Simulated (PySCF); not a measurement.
**Solver options tried on AlSn (quartet)**

The same problem is solved with other solver options, one edit a run.

The runs use PySCF 2.14.0; each script names its method and basis.

5 further runs of the same task are left out: 5 that didn't finish.

**1. Starting geometry**

AlSn (quartet): 2 atoms, charge 0, spin multiplicity 4.

Bond lengths: Al1–Sn2 2.545 Å.

**2. The base run**

Input file input.py:

```python
from pyscf import gto, dft

mol = gto.M(
    atom='Al 0 0 0; Sn 0 0 2.545',
    basis='def2-svp',
    ecp={'Sn': 'def2-svp'},
    charge=0,
    spin=3,
    verbose=4,
)
mf = dft.UKS(mol, xc='m06l')
mf.kernel()
mf.mulliken_pop()
mf.dip_moment()
print('orbital energies (hartree):', [e[max(0, n-3):n+3].round(4) for e, n in zip(mf.mo_energy, mol.nelec)])
```

Started as:

```bash
OMP_NUM_THREADS=1 python input.py
```

The log of this run is left out.

In short: E(SCF) = -456.743246 Eh, 11 cycles, ⟨S²⟩ = 3.752, μ = 0.06 D.

The bond length is a typed value, not an optimised one. The quartet is typed in the script; nothing here shows that it is the ground state.

**3. Point-group symmetry on**

Variant 1 changes point-group symmetry: off → on.

Edit input.py of step 2 so:

```diff
@@ -8,2 +8,3 @@
     spin=3,
+    symmetry=True,
     verbose=4,
```

Started as:

```bash
OMP_NUM_THREADS=1 python input.py
```

Standard output:

```text
[lines on the frontier levels of each cycle are left out]
PySCF version 2.14.0

[INPUT] verbose = 4
[INPUT] num. atoms = 2
[INPUT] num. electrons = 35
[INPUT] charge = 0
[INPUT] spin (= nelec alpha-beta = 2S) = 3
[INPUT] symmetry True subgroup None
[INPUT] Mole.unit = angstrom
[INPUT] Symbol           X                Y                Z      unit          X                Y                Z       unit  Magmom
[INPUT]  1 Al     0.000000000000   0.000000000000   0.000000000000 AA    0.000000000000   0.000000000000   0.000000000000 Bohr   0.0
[INPUT]  2 Sn     0.000000000000   0.000000000000   2.545000000000 AA    0.000000000000   0.000000000000   4.809352987018 Bohr   0.0

nuclear repulsion = 59.4674586731316
point group symmetry = Coov
symmetry origin: [0.         0.         3.81694682]
symmetry axis x: [1. 0. 0.]
symmetry axis y: [0. 1. 0.]
symmetry axis z: [0. 0. 1.]
num. orbitals of irrep A1 = 18
num. orbitals of irrep E1x = 10
num. orbitals of irrep E1y = 10
num. orbitals of irrep E2x = 3
num. orbitals of irrep E2y = 3
number of shells = 18
number of NR pGTOs = 97
number of NR cGTOs = 44
basis = def2-svp
ecp = {'Sn': 'def2-svp'}

******** <class 'pyscf.dft.uks_symm.SymAdaptedUKS'> ********
method = SymAdaptedUKS
initial guess = minao
damping factor = 0
level_shift factor = 0
DIIS = <class 'pyscf.scf.diis.CDIIS'>
diis_start_cycle = 1
diis_space = 8
diis_damp = 0
SCF conv_tol = 1e-09
SCF conv_tol_grad = None
SCF max_cycles = 50
direct_scf = True
direct_scf_tol = 1e-13
number electrons alpha = 19  beta = 16
XC library pyscf.dft.libxc version 7.0.0
    S. Lehtola, C. Steigemann, M. J.T. Oliveira, and M. A.L. Marques.,  SoftwareX 7, 1–5 (2018)
XC functionals = m06l
    Y. Zhao and D. G. Truhlar.,  J. Chem. Phys. 125, 194101 (2006)
    Y. Zhao and D. G. Truhlar.,  J. Chem. Phys. 125, 194101 (2006)
    Y. Zhao and D. G. Truhlar.,  Theor. Chem. Acc. 120, 215 (2008)
radial grids:
    Treutler-Ahlrichs [JCP 102, 346 (1995); DOI:10.1063/1.469408] (M4) radial grids

becke partition: Becke, JCP 88, 2547 (1988); DOI:10.1063/1.454033
pruning grids: <function nwchem_prune>
grids dens level: 3
symmetrized grids: True
atomic radii adjust function: <function treutler_atomic_radii_adjust>
small_rho_cutoff = 0
Freeze 0 electrons in irreps []
    35 free electrons in irreps A1 E1x E1y E2x E2y
Set gradient conv threshold to 3.16228e-05
tot grids = 41144
init E= -434.374617214449

cycle= 1 E= -455.22127155987  delta_E= -20.8  |g|= 1.47  |ddm|= 5.33

cycle= 2 E= -445.054561144511  delta_E= 10.2  |g|= 4.04  |ddm|= 8.38
cycle= 3 E= -456.702413953743  delta_E= -11.6  |g|= 0.229  |ddm|= 7.16
cycle= 4 E= -456.737568794724  delta_E= -0.0352  |g|= 0.0619  |ddm|= 0.567
cycle= 5 E= -456.730430726748  delta_E= 0.00714  |g|= 0.093  |ddm|= 0.362
cycle= 6 E= -456.743146040848  delta_E= -0.0127  |g|= 0.00796  |ddm|= 0.242
cycle= 7 E= -456.743240105848  delta_E= -9.41e-05  |g|= 0.00217  |ddm|= 0.0265
cycle= 8 E= -456.743245907747  delta_E= -5.8e-06  |g|= 0.000546  |ddm|= 0.00724
cycle= 9 E= -456.743246326274  delta_E= -4.19e-07  |g|= 7.9e-05  |ddm|= 0.00161
cycle= 10 E= -456.74324634004  delta_E= -1.38e-08  |g|= 2.29e-05  |ddm|= 0.000395
cycle= 11 E= -456.743246340979  delta_E= -9.39e-10  |g|= 8.58e-06  |ddm|= 9.83e-05
Extra cycle  E= -456.743246340969  delta_E= 9.66e-12  |g|= 8.52e-06  |ddm|= 2.38e-05
converged SCF energy = -456.743246340969  <S^2> = 3.7517545  2S+1 = 4.0008772
 ** Mulliken pop       alpha | beta **
pop of  0 Al 1s        0.99983 | 0.99981
pop of  0 Al 2s        0.99618 | 0.99550
pop of  0 Al 3s        0.69387 | 0.62542
pop of  0 Al 4s        0.23675 | 0.21564
pop of  0 Al 2px       0.98646 | 0.98412
pop of  0 Al 2py       0.98646 | 0.98412
pop of  0 Al 2pz       0.98871 | 0.98444
pop of  0 Al 3px       0.12545 | 0.01683
pop of  0 Al 3py       0.12545 | 0.01683
pop of  0 Al 3pz       0.23790 | 0.04258
pop of  0 Al 4px       0.20770 | -0.00093
pop of  0 Al 4py       0.20770 | -0.00093
pop of  0 Al 4pz       0.24529 | 0.01899
pop of  0 Al 3dxy      0.00000 | 0.00000
pop of  0 Al 3dyz      0.00929 | 0.00014
pop of  0 Al 3dz^2     0.00773 | 0.00477
pop of  0 Al 3dxz      0.00929 | 0.00014
pop of  0 Al 3dx2-y2    0.00000 | 0.00000
pop of  1 Sn 4s        0.80115 | 0.80141
pop of  1 Sn 5s        0.21564 | 0.21486
pop of  1 Sn 6s        0.65987 | 0.62891
pop of  1 Sn 7s        0.29580 | 0.30111
pop of  1 Sn 4px       0.53877 | 0.55143
pop of  1 Sn 4py       0.53877 | 0.55143
pop of  1 Sn 4pz       0.53635 | 0.54815
pop of  1 Sn 5px       0.46384 | 0.44815
pop of  1 Sn 5py       0.46384 | 0.44815
pop of  1 Sn 5pz       0.46719 | 0.45247
pop of  1 Sn 6px       0.31917 | 0.00025
pop of  1 Sn 6py       0.31917 | 0.00025
pop of  1 Sn 6pz       0.37429 | 0.08984
pop of  1 Sn 7px       0.33961 | 0.00022
pop of  1 Sn 7py       0.33961 | 0.00022
pop of  1 Sn 7pz       0.23461 | 0.07222
pop of  1 Sn 4dxy      0.97032 | 0.97459
pop of  1 Sn 4dyz      0.96973 | 0.97383
pop of  1 Sn 4dz^2     0.96911 | 0.97326
pop of  1 Sn 4dxz      0.96973 | 0.97383
pop of  1 Sn 4dx2-y2    0.97032 | 0.97459
pop of  1 Sn 5dxy      0.02968 | 0.02540
pop of  1 Sn 5dyz      0.03997 | 0.02597
pop of  1 Sn 5dz^2     0.03972 | 0.03065
pop of  1 Sn 5dxz      0.03997 | 0.02597
pop of  1 Sn 5dx2-y2    0.02968 | 0.02540
In total            19.00000 | 16.00000
 ** Mulliken atomic charges   ( Nelec_alpha | Nelec_beta ) **
charge of  0Al =      0.04849  (     7.06406      5.88745 )
charge of  1Sn =     -0.04849  (    11.93594     10.11255 )
Dipole moment(X, Y, Z, Debye):  0.00000,  0.00000,  0.05688
orbital energies (hartree): [array([-0.1728, -0.1728, -0.168 , -0.0762, -0.0762,  0.0247]), array([-0.9606, -0.3915, -0.2517, -0.1364, -0.1364, -0.1225])]
```

Run time: 5 s. Hardware: 1 thread of Arm Neoverse V1, shared host.

Result: E(SCF) = -456.743246 Eh (no change), 11 cycles, ⟨S²⟩ = 3.752, μ = 0.06 D.

**4. Convergence threshold 1e-16 hartree**

Variant 2 changes convergence threshold: default → 1e-16 hartree.

Edit input.py of step 2 so:

```diff
@@ -11,2 +11,3 @@
 mf = dft.UKS(mol, xc='m06l')
+mf.conv_tol = 1e-16
 mf.kernel()
```

Started as:

```bash
OMP_NUM_THREADS=1 python input.py
```

Standard output:

```text
[... 7 set-up lines left out, the same as in an earlier log ...]
[INPUT] symmetry False subgroup None
[... 12 set-up lines left out, the same as in an earlier log ...]
******** <class 'pyscf.dft.uks.UKS'> ********
method = UKS
[... 7 set-up lines left out, the same as in an earlier log ...]
SCF conv_tol = 1e-16
[... 17 set-up lines left out, the same as in an earlier log ...]
symmetrized grids: False
[... 2 set-up lines left out, the same as in an earlier log ...]
Set gradient conv threshold to 1e-08
[... 1 set-up line left out, the same as in an earlier log ...]
init E= -434.374617214449
[... the frontier-level lines of each cycle are left out ...]

cycle= 1 E= -455.221270947888  delta_E= -20.8  |g|= 1.47  |ddm|= 5.33

cycle= 2 E= -445.054675475132  delta_E= 10.2  |g|= 4.04  |ddm|= 8.38
cycle= 3 E= -456.702017940992  delta_E= -11.6  |g|= 0.231  |ddm|= 7.16
cycle= 4 E= -456.737820123176  delta_E= -0.0358  |g|= 0.0606  |ddm|= 0.565
cycle= 5 E= -456.730708072084  delta_E= 0.00711  |g|= 0.092  |ddm|= 0.356
cycle= 6 E= -456.743142387852  delta_E= -0.0124  |g|= 0.00809  |ddm|= 0.24
cycle= 7 E= -456.743240022959  delta_E= -9.76e-05  |g|= 0.00219  |ddm|= 0.0268
cycle= 8 E= -456.74324597726  delta_E= -5.95e-06  |g|= 0.000495  |ddm|= 0.00723
cycle= 9 E= -456.743246327517  delta_E= -3.5e-07  |g|= 7.43e-05  |ddm|= 0.00153
cycle= 10 E= -456.743246340098  delta_E= -1.26e-08  |g|= 2.22e-05  |ddm|= 0.000385
cycle= 11 E= -456.743246341022  delta_E= -9.24e-10  |g|= 3.41e-06  |ddm|= 9.49e-05
cycle= 12 E= -456.743246341043  delta_E= -2.09e-11  |g|= 6.47e-07  |ddm|= 1.62e-05
cycle= 13 E= -456.743246341043  delta_E= -1.14e-13  |g|= 8.76e-08  |ddm|= 2.61e-06
cycle= 14 E= -456.743246341044  delta_E= -1.02e-12  |g|= 3.22e-08  |ddm|= 4.49e-07
cycle= 15 E= -456.743246341043  delta_E= 6.82e-13  |g|= 1.04e-08  |ddm|= 8.14e-08
cycle= 16 E= -456.743246341044  delta_E= -6.82e-13  |g|= 6.17e-09  |ddm|= 2.45e-08
cycle= 17 E= -456.743246341044  delta_E=    0  |g|= 7.06e-09  |ddm|= 2.87e-08
Extra cycle  E= -456.743246341043  delta_E= 2.27e-13  |g|= 1.29e-08  |ddm|= 4.08e-08
converged SCF energy = -456.743246341043  <S^2> = 3.7517546  2S+1 = 4.0008772
 ** Mulliken pop       alpha | beta **
pop of  0 Al 1s        0.99983 | 0.99981
pop of  0 Al 2s        0.99618 | 0.99550
pop of  0 Al 3s        0.69387 | 0.62542
pop of  0 Al 4s        0.23674 | 0.21564
pop of  0 Al 2px       0.98646 | 0.98412
pop of  0 Al 2py       0.98646 | 0.98412
pop of  0 Al 2pz       0.98871 | 0.98444
pop of  0 Al 3px       0.12546 | 0.01683
pop of  0 Al 3py       0.12546 | 0.01683
pop of  0 Al 3pz       0.23790 | 0.04258
pop of  0 Al 4px       0.20770 | -0.00093
pop of  0 Al 4py       0.20770 | -0.00093
pop of  0 Al 4pz       0.24529 | 0.01899
pop of  0 Al 3dxy      0.00000 | 0.00000
pop of  0 Al 3dyz      0.00929 | 0.00014
pop of  0 Al 3dz^2     0.00773 | 0.00477
pop of  0 Al 3dxz      0.00929 | 0.00014
pop of  0 Al 3dx2-y2    0.00000 | 0.00000
pop of  1 Sn 4s        0.80115 | 0.80141
pop of  1 Sn 5s        0.21564 | 0.21486
pop of  1 Sn 6s        0.65987 | 0.62891
pop of  1 Sn 7s        0.29580 | 0.30111
pop of  1 Sn 4px       0.53877 | 0.55143
pop of  1 Sn 4py       0.53877 | 0.55143
pop of  1 Sn 4pz       0.53635 | 0.54815
pop of  1 Sn 5px       0.46384 | 0.44815
pop of  1 Sn 5py       0.46384 | 0.44815
pop of  1 Sn 5pz       0.46719 | 0.45247
pop of  1 Sn 6px       0.31917 | 0.00025
pop of  1 Sn 6py       0.31917 | 0.00025
pop of  1 Sn 6pz       0.37429 | 0.08983
pop of  1 Sn 7px       0.33961 | 0.00022
pop of  1 Sn 7py       0.33961 | 0.00022
pop of  1 Sn 7pz       0.23461 | 0.07222
pop of  1 Sn 4dxy      0.97032 | 0.97459
pop of  1 Sn 4dyz      0.96973 | 0.97383
pop of  1 Sn 4dz^2     0.96911 | 0.97326
pop of  1 Sn 4dxz      0.96973 | 0.97383
pop of  1 Sn 4dx2-y2    0.97032 | 0.97459
pop of  1 Sn 5dxy      0.02968 | 0.02540
pop of  1 Sn 5dyz      0.03997 | 0.02597
pop of  1 Sn 5dz^2     0.03972 | 0.03065
pop of  1 Sn 5dxz      0.03997 | 0.02597
pop of  1 Sn 5dx2-y2    0.02968 | 0.02540
In total            19.00000 | 16.00000
 ** Mulliken atomic charges   ( Nelec_alpha | Nelec_beta ) **
charge of  0Al =      0.04848  (     7.06407      5.88745 )
charge of  1Sn =     -0.04848  (    11.93593     10.11255 )
Dipole moment(X, Y, Z, Debye):  0.00000,  0.00000,  0.05710
orbital energies (hartree): [array([-0.1728, -0.1728, -0.168 , -0.0762, -0.0762,  0.0247]), array([-0.9606, -0.3915, -0.2517, -0.1364, -0.1364, -0.1225])]
```

Run time: 6.8 s. Hardware: 1 thread of Arm Neoverse V1, shared host.

Outcome: E(SCF) = -456.743246 Eh (no change), 17 cycles, ⟨S²⟩ = 3.752, μ = 0.06 D.

**5. Damping 0.8**

Variant 3 changes damping: none → 0.8.

Edit input.py of step 2 so:

```diff
@@ -11,2 +11,4 @@
 mf = dft.UKS(mol, xc='m06l')
+mf.damp = 0.8
+mf.diis_start_cycle = 8
 mf.kernel()
```

Started as:

```bash
OMP_NUM_THREADS=1 python input.py
```

Standard output:

```text
[... 23 set-up lines left out, the same as in an earlier log ...]
damping factor = 0.8
[... 2 set-up lines left out, the same as in an earlier log ...]
diis_start_cycle = 8
[... 25 set-up lines left out, the same as in an earlier log ...]
init E= -434.374617214449
[... the frontier-level lines of each cycle are left out ...]

cycle= 1 E= -455.221270947888  delta_E= -20.8  |g|= 1.47  |ddm|= 5.33

cycle= 2 E= -455.927353722786  delta_E= -0.706  |g|= 1.12  |ddm|= 1.39

cycle= 3 E= -456.40935835457  delta_E= -0.482  |g|= 0.782  |ddm|= 1.12
cycle= 4 E= -456.61070354239  delta_E= -0.201  |g|= 0.533  |ddm|= 0.71
cycle= 5 E= -456.679016184004  delta_E= -0.0683  |g|= 0.374  |ddm|= 0.378
cycle= 6 E= -456.710627373174  delta_E= -0.0316  |g|= 0.264  |ddm|= 0.237
cycle= 7 E= -456.726925696786  delta_E= -0.0163  |g|= 0.185  |ddm|= 0.166
cycle= 8 E= -456.735906200728  delta_E= -0.00898  |g|= 0.139  |ddm|= 0.598
cycle= 9 E= -456.738724845913  delta_E= -0.00282  |g|= 0.0986  |ddm|= 0.403
cycle= 10 E= -456.743009405894  delta_E= -0.00428  |g|= 0.0124  |ddm|= 0.186
cycle= 11 E= -456.743149503902  delta_E= -0.00014  |g|= 0.0083  |ddm|= 0.0501
cycle= 12 E= -456.743246097687  delta_E= -9.66e-05  |g|= 0.000402  |ddm|= 0.0186
cycle= 13 E= -456.743246332026  delta_E= -2.34e-07  |g|= 8.3e-05  |ddm|= 0.00221
cycle= 14 E= -456.743246340326  delta_E= -8.3e-09  |g|= 2.12e-05  |ddm|= 0.000448
cycle= 15 E= -456.743246341024  delta_E= -6.98e-10  |g|= 2.69e-06  |ddm|= 8.36e-05
Extra cycle  E= -456.743246340993  delta_E= 3.17e-11  |g|= 5.68e-06  |ddm|= 2.1e-05
converged SCF energy = -456.743246340993  <S^2> = 3.7517545  2S+1 = 4.0008772
 ** Mulliken pop       alpha | beta **
pop of  0 Al 1s        0.99983 | 0.99981
pop of  0 Al 2s        0.99618 | 0.99550
pop of  0 Al 3s        0.69387 | 0.62542
pop of  0 Al 4s        0.23675 | 0.21564
pop of  0 Al 2px       0.98646 | 0.98412
pop of  0 Al 2py       0.98646 | 0.98412
pop of  0 Al 2pz       0.98871 | 0.98444
pop of  0 Al 3px       0.12545 | 0.01683
pop of  0 Al 3py       0.12545 | 0.01683
pop of  0 Al 3pz       0.23790 | 0.04258
pop of  0 Al 4px       0.20770 | -0.00093
pop of  0 Al 4py       0.20770 | -0.00093
pop of  0 Al 4pz       0.24529 | 0.01899
pop of  0 Al 3dxy      0.00000 | 0.00000
pop of  0 Al 3dyz      0.00929 | 0.00014
pop of  0 Al 3dz^2     0.00773 | 0.00477
pop of  0 Al 3dxz      0.00929 | 0.00014
pop of  0 Al 3dx2-y2    0.00000 | 0.00000
pop of  1 Sn 4s        0.80115 | 0.80141
pop of  1 Sn 5s        0.21564 | 0.21486
pop of  1 Sn 6s        0.65987 | 0.62891
pop of  1 Sn 7s        0.29580 | 0.30111
pop of  1 Sn 4px       0.53877 | 0.55143
pop of  1 Sn 4py       0.53877 | 0.55143
pop of  1 Sn 4pz       0.53635 | 0.54815
pop of  1 Sn 5px       0.46384 | 0.44815
pop of  1 Sn 5py       0.46384 | 0.44815
pop of  1 Sn 5pz       0.46719 | 0.45247
pop of  1 Sn 6px       0.31917 | 0.00025
pop of  1 Sn 6py       0.31917 | 0.00025
pop of  1 Sn 6pz       0.37429 | 0.08983
pop of  1 Sn 7px       0.33961 | 0.00022
pop of  1 Sn 7py       0.33961 | 0.00022
pop of  1 Sn 7pz       0.23461 | 0.07222
pop of  1 Sn 4dxy      0.97032 | 0.97459
pop of  1 Sn 4dyz      0.96973 | 0.97383
pop of  1 Sn 4dz^2     0.96911 | 0.97326
pop of  1 Sn 4dxz      0.96973 | 0.97383
pop of  1 Sn 4dx2-y2    0.97032 | 0.97459
pop of  1 Sn 5dxy      0.02968 | 0.02540
pop of  1 Sn 5dyz      0.03997 | 0.02597
pop of  1 Sn 5dz^2     0.03972 | 0.03065
pop of  1 Sn 5dxz      0.03997 | 0.02597
pop of  1 Sn 5dx2-y2    0.02968 | 0.02540
In total            19.00000 | 16.00000
 ** Mulliken atomic charges   ( Nelec_alpha | Nelec_beta ) **
charge of  0Al =      0.04850  (     7.06406      5.88745 )
charge of  1Sn =     -0.04850  (    11.93594     10.11255 )
Dipole moment(X, Y, Z, Debye):  0.00000, -0.00000,  0.05685
orbital energies (hartree): [array([-0.1728, -0.1728, -0.168 , -0.0762, -0.0762,  0.0247]), array([-0.9606, -0.3915, -0.2517, -0.1364, -0.1364, -0.1225])]
```

Run time: 6.2 s. Hardware: 1 thread of Arm Neoverse V1, shared host.

This run: E(SCF) = -456.743246 Eh (no change), 15 cycles, ⟨S²⟩ = 3.752, μ = 0.06 D.

The script also starts DIIS later, which adds to the count of cycles.

**6. Second-order solver on**

Variant 4 changes second-order solver: off → on.

Edit input.py of step 2 so:

```diff
@@ -11,2 +11,3 @@
 mf = dft.UKS(mol, xc='m06l')
+mf = mf.newton()
 mf.kernel()
```

Started as:

```bash
OMP_NUM_THREADS=1 python input.py
```

Standard output:

```text
[... 20 set-up lines left out, the same as in an earlier log ...]
******** <class 'pyscf.soscf.newton_ah.SecondOrderUKS'> ********
method = SecondOrderUKS
[... 28 set-up lines left out, the same as in an earlier log ...]
******** <class 'pyscf.dft.uks.UKS'> Newton solver flags ********
SCF tol = 1e-09
conv_tol_grad = None
max. SCF cycles = 50
[... 2 set-up lines left out, the same as in an earlier log ...]
max_cycle_inner = 12
max_stepsize = 0.05
ah_start_tol = 1e+09
ah_level_shift = 0
ah_conv_tol = 1e-12
ah_lindep = 1e-14
ah_start_cycle = 1
ah_max_cycle = 40
ah_grad_trust_region = 2.5
kf_interval = 4
kf_trust_region = 5
canonicalization = True
Set conv_tol_grad to 3.16228e-05
[... 1 set-up line left out, the same as in an earlier log ...]
[... the frontier-level lines of each cycle are left out ...]
[... 1 set-up line left out, the same as in an earlier log ...]
[... 1 set-up line left out, the same as in an earlier log ...]
Initial guess E= -455.221270947888  |g|= 1.47069
macro= 0  E= -456.140162011553  delta_E= -0.918891  |g|= 1.44788  2 KF 14 JK
macro= 1  E= -456.710730787985  delta_E= -0.570569  |g|= 0.368138  3 KF 16 JK
macro= 2  E= -456.742905094901  delta_E= -0.0321743  |g|= 0.0401261  3 KF 11 JK
macro= 3  E= -456.743246341034  delta_E= -0.000341246  |g|= 6.93663e-05  3 KF 14 JK
macro= 4  E= -456.743246341034  delta_E= 6.82121e-13  |g|= 3.49389e-06  1 KF 2 JK
Canonicalize SCF orbitals
macro X = 5  E=-456.743246341034  |g|= 3.49389e-06  total 13 KF 63 JK
converged SCF energy = -456.743246341034  <S^2> = 3.7517546  2S+1 = 4.0008772
 ** Mulliken pop       alpha | beta **
pop of  0 Al 1s        0.99983 | 0.99981
pop of  0 Al 2s        0.99618 | 0.99550
pop of  0 Al 3s        0.69387 | 0.62542
pop of  0 Al 4s        0.23674 | 0.21564
pop of  0 Al 2px       0.98646 | 0.98412
pop of  0 Al 2py       0.98646 | 0.98412
pop of  0 Al 2pz       0.98871 | 0.98444
pop of  0 Al 3px       0.12546 | 0.01683
pop of  0 Al 3py       0.12546 | 0.01683
pop of  0 Al 3pz       0.23790 | 0.04258
pop of  0 Al 4px       0.20770 | -0.00093
pop of  0 Al 4py       0.20770 | -0.00093
pop of  0 Al 4pz       0.24529 | 0.01899
pop of  0 Al 3dxy      0.00000 | 0.00000
pop of  0 Al 3dyz      0.00929 | 0.00014
pop of  0 Al 3dz^2     0.00773 | 0.00477
pop of  0 Al 3dxz      0.00929 | 0.00014
pop of  0 Al 3dx2-y2    0.00000 | 0.00000
pop of  1 Sn 4s        0.80115 | 0.80141
pop of  1 Sn 5s        0.21564 | 0.21486
pop of  1 Sn 6s        0.65987 | 0.62891
pop of  1 Sn 7s        0.29580 | 0.30111
pop of  1 Sn 4px       0.53877 | 0.55143
pop of  1 Sn 4py       0.53877 | 0.55143
pop of  1 Sn 4pz       0.53635 | 0.54815
pop of  1 Sn 5px       0.46384 | 0.44815
pop of  1 Sn 5py       0.46384 | 0.44815
pop of  1 Sn 5pz       0.46719 | 0.45247
pop of  1 Sn 6px       0.31917 | 0.00025
pop of  1 Sn 6py       0.31917 | 0.00025
pop of  1 Sn 6pz       0.37429 | 0.08983
pop of  1 Sn 7px       0.33961 | 0.00022
pop of  1 Sn 7py       0.33961 | 0.00022
pop of  1 Sn 7pz       0.23461 | 0.07222
pop of  1 Sn 4dxy      0.97032 | 0.97459
pop of  1 Sn 4dyz      0.96973 | 0.97383
pop of  1 Sn 4dz^2     0.96911 | 0.97326
pop of  1 Sn 4dxz      0.96973 | 0.97383
pop of  1 Sn 4dx2-y2    0.97032 | 0.97459
pop of  1 Sn 5dxy      0.02968 | 0.02540
pop of  1 Sn 5dyz      0.03997 | 0.02597
pop of  1 Sn 5dz^2     0.03972 | 0.03065
pop of  1 Sn 5dxz      0.03997 | 0.02597
pop of  1 Sn 5dx2-y2    0.02968 | 0.02540
In total            19.00000 | 16.00000
 ** Mulliken atomic charges   ( Nelec_alpha | Nelec_beta ) **
charge of  0Al =      0.04848  (     7.06407      5.88745 )
charge of  1Sn =     -0.04848  (    11.93593     10.11255 )
Dipole moment(X, Y, Z, Debye):  0.00000,  0.00000,  0.05707
orbital energies (hartree): [array([-0.1728, -0.1728, -0.168 , -0.0762, -0.0762,  0.0247]), array([-0.9606, -0.3915, -0.2517, -0.1364, -0.1364, -0.1225])]
```

It took 23 s on 1 thread of Arm Neoverse V1, shared host.

This run: E(SCF) = -456.743246 Eh (no change), 5 macro-iterations, ⟨S²⟩ = 3.752, μ = 0.06 D.

(Part 1 of 2 ends here.)
